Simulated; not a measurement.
**SrTl: one atom moved over a plane**

The task, for SrTl: map the energy of atom 1 (Sr) over a plane.

Method: DFT PBEsol, scalar-relativistic, plane waves, PAW.

## 1. The starting structure

Symmetry: Pm-3m, No. 221, cubic system. Conventional cell: a = 4.032 Å, b = 4.032 Å, c = 4.032 Å, α = 90.00°, β = 90.00°, γ = 90.00°. Sr (site symmetry m-3m) is surrounded by 8 Tl at 3.49 Å. Tl (site symmetry m-3m) is surrounded by 8 Sr at 3.49 Å.

Structure file:

```xyz
2
Lattice="4.0320 0.0000 0.0000 0.0000 4.0320 0.0000 0.0000 0.0000 4.0320" Properties=species:S:1:pos:R:3 pbc="T T T"
Sr    0.0000    0.0000    0.0000
Tl    2.0160    2.0160    2.0160
```

No relaxation comes first: the listed cell is the starting point.

## 2. The reference cell

The reference gives a free energy of -14788.8399 eV, pressure -0.32 GPa, largest force 0.000 eV/Å and gap on the mesh none (metal). It was computed beforehand with the settings of the runs below.

## 3. Setting up one atom moved over a plane

Atom 1 (Sr) is moved by p along (1.000, 0.000, 0.000) and q along (0.000, 1.000, 0.000) (Å), all else fixed; its images in the other cells move with it. Points alike by symmetry are run once.

## 4. At p = -0.200, q = -0.200

Input file input.yaml:

```yaml
crystal:
  lattice:
    - [4.032, 0.0, 0.0]
    - [0.0, 4.032, 0.0]
    - [0.0, 0.0, 4.032]
  atoms:
    - { symbol: Sr, position: [-0.0496031746, -0.0496031746, 0.0] }
    - { symbol: Tl, position: [0.5, 0.5, 0.5] }
basis:
  ecutwfc: 420
kpoints:
  mp_grid: { grid: [12, 12, 12] }
hamiltonian:
  xc: pbesol
scf:
  occupations: { method: gaussian, width: 0.15 }
output:
  forces: true
  stress: true
  eigenvalues: true
  write_density: true
  write_potential: true
  elf: true
  volumetric_format: npy
```

Command:

```bash
dft run input.yaml --threads 1 --pin off --max-ram 2560MiB --backend cpu --events-out ev --progress --plain --runs-dir out
```

Output, shortened:

```text
Warning: RAYON_NUM_THREADS=1 ignored (pool sized by the plan → 1); use --threads N
[...]
Pseudopotentials: kind: paw
Pseudopotential: Sr, paw, valence charge 10, recommended cutoff 420 eV (normal), Sr.paw
Pseudopotential: Tl, paw, valence charge 13, recommended cutoff 420 eV (normal), Tl.paw
Functional definition: PBEsol
[...]
Crystal: 2 atoms, lattice volume = 65.548 Å³
Basis set: ecut = 420 eV, 1309 PW (Γ), exchange–correlation on 54×54×54 points (8 copies of the dense FFT grid, shifted against one another)
Bands: 16, of which v1, the nominal top of the filled ones, is band 12 counted from 1 (11 counted from 0)
Symmetry: 4 space group operations
Space group: Amm2 (ITA 38), of the structure as read, at distance tolerance 4.0e-5 Å
k-points: 301 of 1728 (time reversal used)
[...]
SCF iter   1: F=—  HF=-14788.760226 eV  |F-HF|=—  |Δ(HF+E_count)|=         —  Δρ=1.94e-3  dr2=1.82e-3  ethr=1.77e-3  ⟨swp⟩=8.5  Hψ=30494  notcnv=0
[...]
SCF iter   6: F=-14788.760720 eV  HF=-14788.760720 eV  |F-HF|=2.04e-9  |Δ(HF+E_count)|=   8.96e-8  Δρ=4.54e-6  dr2=1.37e-8  ethr=4.35e-10  ⟨swp⟩=11.6  Hψ=38070  notcnv=0
[...]
SCF converged after 6 iterations
Free energy (F): -14788.760720 eV
[...]
E sigma→0 (E₀):  -14788.751667 eV
Entropy (-TS):   -0.018107 eV (-9.053 meV/atom)
Fermi energy:    8.892842 eV
[...]
--- Forces (eV/Å), atoms counted from 1 ---
  atom   1  Sr     0.40959171     0.40959171     0.00000000
  atom   2  Tl    -0.40960084    -0.40960084     0.00000000
[...]
--- Stress (GPa, compression-positive) ---
        0.156928       0.644142       0.000000
        0.644142       0.156928       0.000000
        0.000000       0.000000       0.445561
  P = ⅓ Tr σ = 0.2531 GPa (2.531 kbar)
--- Band table (eV; the first three rows and the last of 301) ---
  k-point 0: bands = ["-26.7698", "-8.7575", "-8.7508", "-8.7392", "-2.5756", "-2.5673", "-2.4658", "-2.4436", "-2.4414", "0.9901", "9.9047", "10.0380", "11.7267", "11.8624", "12.0935", "13.2824"]
[...]
```

Wall time 43 s (1 thread of Arm Neoverse V2, shared host); peak memory 0.56 GiB.

Axes a, b and c in the maps are those of this run's conventional cell (a, b, c = 4.032, 5.702, 5.702 Å).

Density in a lattice plane of the grid's cell (edges 4.03 and 5.70 Å, at 0.000 of the third edge), which holds Sr and Tl.

Ten even steps from ' ' (0.04 e/Å³) to '@' (8.17 e/Å³):
```
..::--..                  ..--::
::--::..                  ..::--
::::..                      ..::
....                          ..
                                
                                
              ......            
          ..::------::..        
          ..--**%%**--..        
          ::==%%@@%%==::        
          ..--**%%**--..        
          ..::------::..        
              ......            
                                
                                
                                
                                
....                          ..
::::..                      ..::
::--::..                  ..::--
```
Columns run along the first of these edges and rows up along the second, over one cell in 16 and 20 even steps from the bottom left corner. Atoms in the plane (fractional): Sr at (0.00, 0.95), Tl at (0.50, 0.50).

ELF in the same plane.

Values, 12 rows by 8 columns:
```
0.14 0.76 0.65 0.06 0.11 0.06 0.65 0.76
0.85 0.83 0.23 0.12 0.28 0.12 0.23 0.83
0.40 0.21 0.12 0.33 0.39 0.33 0.12 0.21
0.10 0.18 0.36 0.38 0.40 0.38 0.36 0.18
0.30 0.35 0.37 0.30 0.10 0.30 0.37 0.35
0.35 0.35 0.38 0.13 0.01 0.13 0.38 0.35
0.35 0.35 0.34 0.30 0.10 0.30 0.34 0.35
0.31 0.34 0.35 0.35 0.39 0.35 0.35 0.34
0.10 0.14 0.27 0.33 0.33 0.33 0.27 0.14
0.27 0.13 0.07 0.21 0.30 0.21 0.07 0.13
0.85 0.79 0.23 0.07 0.17 0.07 0.23 0.79
0.27 0.80 0.64 0.05 0.08 0.05 0.64 0.80
```
Columns run along the first of these edges and rows up along the second, over one cell in 8 and 12 even steps from the bottom left corner. Atoms in the plane (fractional): Sr at (0.00, 0.95), Tl at (0.50, 0.50).

Both are smooth fields of the valence electrons: close to the nuclei they are not physical.

## 5. Point p = -0.200, q = 0.000

input.yaml, as its differences from that of step 4:

```diff
@@ -6,3 +6,3 @@
   atoms:
-    - { symbol: Sr, position: [-0.0496031746, -0.0496031746, 0.0] }
+    - { symbol: Sr, position: [-0.0496031746, 0.0, 0.0] }
     - { symbol: Tl, position: [0.5, 0.5, 0.5] }
@@ -20,5 +20 @@
   eigenvalues: true
-  write_density: true
-  write_potential: true
-  elf: true
-  volumetric_format: npy
```

Command:

```bash
dft run input.yaml --threads 1 --pin off --max-ram 2560MiB --backend cpu --events-out ev --progress --plain --runs-dir out
```

Output, shortened:

```text
[...]
SCF converged after 6 iterations
Free energy (F): -14788.801752 eV
[...]
E sigma→0 (E₀):  -14788.792991 eV
Entropy (-TS):   -0.017523 eV (-8.762 meV/atom)
Fermi energy:    8.901002 eV
[...]
--- Forces (eV/Å), atoms counted from 1 ---
  atom   1  Sr     0.38087210     0.00000000     0.00000000
  atom   2  Tl    -0.38089273    -0.00000000     0.00000000
[...]
--- Stress (GPa, compression-positive) ---
       -0.223296       0.000000       0.000000
        0.000000       0.046064       0.000000
        0.000000       0.000000       0.046064
  P = ⅓ Tr σ = -0.0437 GPa (-0.437 kbar)
--- Band table (eV; the first three rows and the last of 196) ---
  k-point 0: bands = ["-26.7755", "-8.7510", "-8.7510", "-8.7495", "-2.5528", "-2.5458", "-2.4351", "-2.4259", "-2.4259", "0.9961", "9.9749", "10.1298", "11.7490", "11.7490", "12.0002", "13.2913"]
[...]
```

Wall time 19 s (1 thread of Arm Neoverse V2, shared host); peak memory 0.47 GiB.

## 6. p = -0.200, q = -0.100

input.yaml, as its differences from that of step 5:

```diff
@@ -6,3 +6,3 @@
   atoms:
-    - { symbol: Sr, position: [-0.0496031746, 0.0, 0.0] }
+    - { symbol: Sr, position: [-0.0496031746, -0.0248015873, 0.0] }
     - { symbol: Tl, position: [0.5, 0.5, 0.5] }
@@ -20 +20,5 @@
   eigenvalues: true
+  write_density: true
+  write_potential: true
+  elf: true
+  volumetric_format: npy
```

Command:

```bash
dft run input.yaml --threads 1 --pin off --max-ram 2560MiB --backend cpu --events-out ev --progress --plain --runs-dir out
```

Output, shortened:

```text
Warning: RAYON_NUM_THREADS=1 ignored (pool sized by the plan → 1); use --threads N
[...]
Pseudopotentials: kind: paw
Pseudopotential: Sr, paw, valence charge 10, recommended cutoff 420 eV (normal), Sr.paw
Pseudopotential: Tl, paw, valence charge 13, recommended cutoff 420 eV (normal), Tl.paw
Functional definition: PBEsol
[...]
Crystal: 2 atoms, lattice volume = 65.548 Å³
Basis set: ecut = 420 eV, 1309 PW (Γ), exchange–correlation on 54×54×54 points (8 copies of the dense FFT grid, shifted against one another)
Bands: 16, of which v1, the nominal top of the filled ones, is band 12 counted from 1 (11 counted from 0)
Symmetry: 2 space group operations
Space group: Pm (ITA 6), of the structure as read, at distance tolerance 4.0e-5 Å
k-points: 518 of 1728 (time reversal used)
[...]
SCF iter   1: F=—  HF=-14788.790997 eV  |F-HF|=—  |Δ(HF+E_count)|=         —  Δρ=1.92e-3  dr2=1.86e-3  ethr=1.77e-3  ⟨swp⟩=8.4  Hψ=52289  notcnv=0
[...]
SCF iter   6: F=-14788.791482 eV  HF=-14788.791482 eV  |F-HF|=1.42e-9  |Δ(HF+E_count)|=   8.08e-8  Δρ=4.70e-6  dr2=1.32e-8  ethr=4.35e-10  ⟨swp⟩=11.9  Hψ=66584  notcnv=0
[...]
SCF converged after 6 iterations
Free energy (F): -14788.791482 eV
[...]
E sigma→0 (E₀):  -14788.782654 eV
Entropy (-TS):   -0.017657 eV (-8.828 meV/atom)
Fermi energy:    8.898993 eV
[...]
--- Forces (eV/Å), atoms counted from 1 ---
  atom   1  Sr     0.38807353     0.20532562     0.00000000
  atom   2  Tl    -0.38809337    -0.20533050     0.00000000
[...]
--- Stress (GPa, compression-positive) ---
       -0.127711       0.320828       0.000000
        0.320828       0.072873       0.000000
        0.000000       0.000000       0.146006
  P = ⅓ Tr σ = 0.0304 GPa (0.304 kbar)
--- Band table (eV; the first three rows and the last of 518) ---
  k-point 0: bands = ["-26.7741", "-8.7544", "-8.7510", "-8.7452", "-2.5581", "-2.5516", "-2.4433", "-2.4303", "-2.4292", "0.9946", "9.9631", "10.0972", "11.7433", "11.7918", "12.0131", "13.2889"]
[...]
```

Wall time 74 s (1 thread of Arm Neoverse V2, shared host); peak memory 0.76 GiB.

Density in a lattice plane of the grid's cell (edges 4.03 and 4.03 Å, at 0.500 of the third edge), which holds Tl.

Values in e/Å³, 12 rows by 12 columns:
```
0.04 0.05 0.06 0.07 0.08 0.10 0.11 0.10 0.09 0.07 0.06 0.05
0.05 0.06 0.07 0.10 0.14 0.19 0.22 0.20 0.15 0.11 0.07 0.06
0.06 0.07 0.10 0.17 0.32 0.55 0.68 0.56 0.33 0.18 0.10 0.07
0.07 0.08 0.14 0.32 0.81 1.72 2.25 1.73 0.82 0.33 0.15 0.09
0.08 0.10 0.19 0.55 1.72 4.17 5.72 4.17 1.73 0.56 0.20 0.10
0.08 0.10 0.21 0.67 2.25 5.72 8.17 5.71 2.25 0.68 0.22 0.11
0.08 0.10 0.19 0.55 1.72 4.17 5.72 4.17 1.73 0.56 0.20 0.10
0.07 0.08 0.14 0.32 0.81 1.72 2.25 1.73 0.82 0.33 0.15 0.09
0.06 0.07 0.10 0.17 0.32 0.55 0.68 0.56 0.33 0.18 0.10 0.07
0.05 0.06 0.07 0.10 0.14 0.19 0.22 0.20 0.15 0.11 0.07 0.06
0.04 0.05 0.06 0.07 0.08 0.10 0.11 0.10 0.09 0.07 0.06 0.05
0.04 0.04 0.05 0.06 0.07 0.08 0.08 0.08 0.07 0.06 0.05 0.05
```
Columns run along the first of these edges and rows up along the second, over one cell in 12 and 12 even steps from the bottom left corner. Atoms in the plane (fractional): Tl at (0.50, 0.50).

ELF in the same plane.

Values, 12 rows by 12 columns:
```
0.09 0.14 0.23 0.32 0.35 0.34 0.34 0.35 0.34 0.28 0.18 0.11
0.17 0.22 0.30 0.35 0.35 0.34 0.34 0.36 0.37 0.35 0.28 0.20
0.26 0.30 0.34 0.35 0.34 0.36 0.37 0.37 0.36 0.38 0.36 0.30
0.32 0.32 0.34 0.34 0.39 0.36 0.31 0.36 0.40 0.36 0.38 0.35
0.33 0.32 0.33 0.36 0.36 0.11 0.04 0.11 0.36 0.37 0.36 0.35
0.33 0.32 0.33 0.37 0.31 0.04 0.01 0.03 0.31 0.37 0.35 0.35
0.33 0.32 0.33 0.36 0.36 0.11 0.04 0.11 0.36 0.37 0.36 0.35
0.32 0.32 0.34 0.34 0.39 0.36 0.31 0.36 0.40 0.36 0.38 0.35
0.26 0.30 0.34 0.35 0.34 0.36 0.37 0.37 0.36 0.38 0.36 0.30
0.17 0.22 0.30 0.35 0.35 0.34 0.34 0.36 0.37 0.35 0.28 0.20
0.09 0.14 0.23 0.32 0.35 0.34 0.34 0.35 0.34 0.28 0.18 0.11
0.07 0.11 0.20 0.30 0.34 0.34 0.34 0.34 0.31 0.23 0.14 0.08
```
Columns run along the first of these edges and rows up along the second, over one cell in 12 and 12 even steps from the bottom left corner. Atoms in the plane (fractional): Tl at (0.50, 0.50).

Both are smooth fields of the valence electrons: close to the nuclei they are not physical.

## 7. p = -0.100, q = 0.000

input.yaml, as its differences from that of step 6:

```diff
@@ -6,3 +6,3 @@
   atoms:
-    - { symbol: Sr, position: [-0.0496031746, -0.0248015873, 0.0] }
+    - { symbol: Sr, position: [-0.0248015873, 0.0, 0.0] }
     - { symbol: Tl, position: [0.5, 0.5, 0.5] }
@@ -20,5 +20 @@
   eigenvalues: true
-  write_density: true
-  write_potential: true
-  elf: true
-  volumetric_format: npy
```

Command:

```bash
dft run input.yaml --threads 1 --pin off --max-ram 2560MiB --backend cpu --events-out ev --progress --plain --runs-dir out
```

Output, shortened:

```text
[...]
SCF converged after 6 iterations
Free energy (F): -14788.830358 eV
[...]
E sigma→0 (E₀):  -14788.821805 eV
Entropy (-TS):   -0.017106 eV (-8.553 meV/atom)
Fermi energy:    8.906420 eV
[...]
--- Forces (eV/Å), atoms counted from 1 ---
  atom   1  Sr     0.19095789     0.00000000     0.00000000
  atom   2  Tl    -0.19096147    -0.00000000     0.00000000
[...]
--- Stress (GPa, compression-positive) ---
       -0.299330       0.000000       0.000000
        0.000000      -0.230129       0.000000
        0.000000       0.000000      -0.230129
  P = ⅓ Tr σ = -0.2532 GPa (-2.532 kbar)
--- Band table (eV; the first three rows and the last of 196) ---
  k-point 0: bands = ["-26.7800", "-8.7521", "-8.7521", "-8.7517", "-2.5344", "-2.5327", "-2.4148", "-2.4125", "-2.4125", "1.0010", "10.0909", "10.1339", "11.7647", "11.7647", "11.8321", "13.2969"]
[...]
```

Wall time 19 s (1 thread of Arm Neoverse V2, shared host); peak memory 0.47 GiB.

## 8. At p = -0.100, q = -0.100

input.yaml, as its differences from that of step 7:

```diff
@@ -6,3 +6,3 @@
   atoms:
-    - { symbol: Sr, position: [-0.0248015873, 0.0, 0.0] }
+    - { symbol: Sr, position: [-0.0248015873, -0.0248015873, 0.0] }
     - { symbol: Tl, position: [0.5, 0.5, 0.5] }
```

Command:

```bash
dft run input.yaml --threads 1 --pin off --max-ram 2560MiB --backend cpu --events-out ev --progress --plain --runs-dir out
```

Output, shortened:

```text
Warning: RAYON_NUM_THREADS=1 ignored (pool sized by the plan → 1); use --threads N
[...]
Pseudopotentials: kind: paw
Pseudopotential: Sr, paw, valence charge 10, recommended cutoff 420 eV (normal), Sr.paw
Pseudopotential: Tl, paw, valence charge 13, recommended cutoff 420 eV (normal), Tl.paw
Functional definition: PBEsol
[...]
Crystal: 2 atoms, lattice volume = 65.548 Å³
Basis set: ecut = 420 eV, 1309 PW (Γ), exchange–correlation on 54×54×54 points (8 copies of the dense FFT grid, shifted against one another)
Bands: 16, of which v1, the nominal top of the filled ones, is band 12 counted from 1 (11 counted from 0)
Symmetry: 4 space group operations
Space group: Amm2 (ITA 38), of the structure as read, at distance tolerance 4.0e-5 Å
k-points: 301 of 1728 (time reversal used)
[...]
SCF iter   1: F=—  HF=-14788.820182 eV  |F-HF|=—  |Δ(HF+E_count)|=         —  Δρ=1.91e-3  dr2=1.90e-3  ethr=1.77e-3  ⟨swp⟩=8.3  Hψ=30176  notcnv=0
[...]
SCF iter   6: F=-14788.820627 eV  HF=-14788.820627 eV  |F-HF|=1.85e-9  |Δ(HF+E_count)|=   7.98e-8  Δρ=4.42e-6  dr2=1.12e-8  ethr=4.35e-10  ⟨swp⟩=7.6  Hψ=25165  notcnv=0
[...]
SCF converged after 6 iterations
Free energy (F): -14788.820627 eV
[...]
E sigma→0 (E₀):  -14788.812010 eV
Entropy (-TS):   -0.017235 eV (-8.617 meV/atom)
Fermi energy:    8.904712 eV
[...]
--- Forces (eV/Å), atoms counted from 1 ---
  atom   1  Sr     0.19453572     0.19453572     0.00000000
  atom   2  Tl    -0.19454122    -0.19454122     0.00000000
[...]
--- Stress (GPa, compression-positive) ---
       -0.205973       0.159439       0.000000
        0.159439      -0.205973       0.000000
        0.000000       0.000000      -0.135953
  P = ⅓ Tr σ = -0.1826 GPa (-1.826 kbar)
--- Band table (eV; the first three rows and the last of 301) ---
  k-point 0: bands = ["-26.7786", "-8.7537", "-8.7518", "-8.7491", "-2.5398", "-2.5380", "-2.4224", "-2.4170", "-2.4162", "0.9994", "10.0691", "10.1103", "11.7592", "11.7935", "11.8596", "13.2948"]
[...]
```

It took 30 s on 1 thread of Arm Neoverse V2, shared host; peak memory 0.57 GiB.

## 9. The scan collected

Energy above the undisturbed cell in eV/cell; points alike by symmetry are filled in, and a dash was not computed:

```
 p \ q  -0.200  -0.100  0.000  0.100  0.200
-0.200   0.079   0.048  0.038  0.048  0.079
-0.100   0.048   0.019  0.010  0.019  0.048
 0.000   0.038   0.010  0.000  0.010  0.038
 0.100   0.048   0.019  0.010  0.019  0.048
 0.200   0.079   0.048  0.038  0.048  0.079
```

Pressure in GPa:

```
 p \ q  -0.200  -0.100  0.000  0.100  0.200
-0.200     0.3     0.0    0.0    0.0    0.3
-0.100     0.0    -0.2   -0.3   -0.2    0.0
 0.000     0.0    -0.3   -0.3   -0.3    0.0
 0.100     0.0    -0.2   -0.3   -0.2    0.0
 0.200     0.3     0.0    0.0    0.0    0.3
```

## 10. What came out

| quantity | value |
| --- | --- |
| highest point | 0.079 eV/cell at (p, q) = (-0.200, -0.200) |
| lowest point away from the origin | 0.010 eV/cell at (-0.100, 0.000) |

In words: No computed point lies below the origin. The runs treat Tl without spin-orbit coupling.
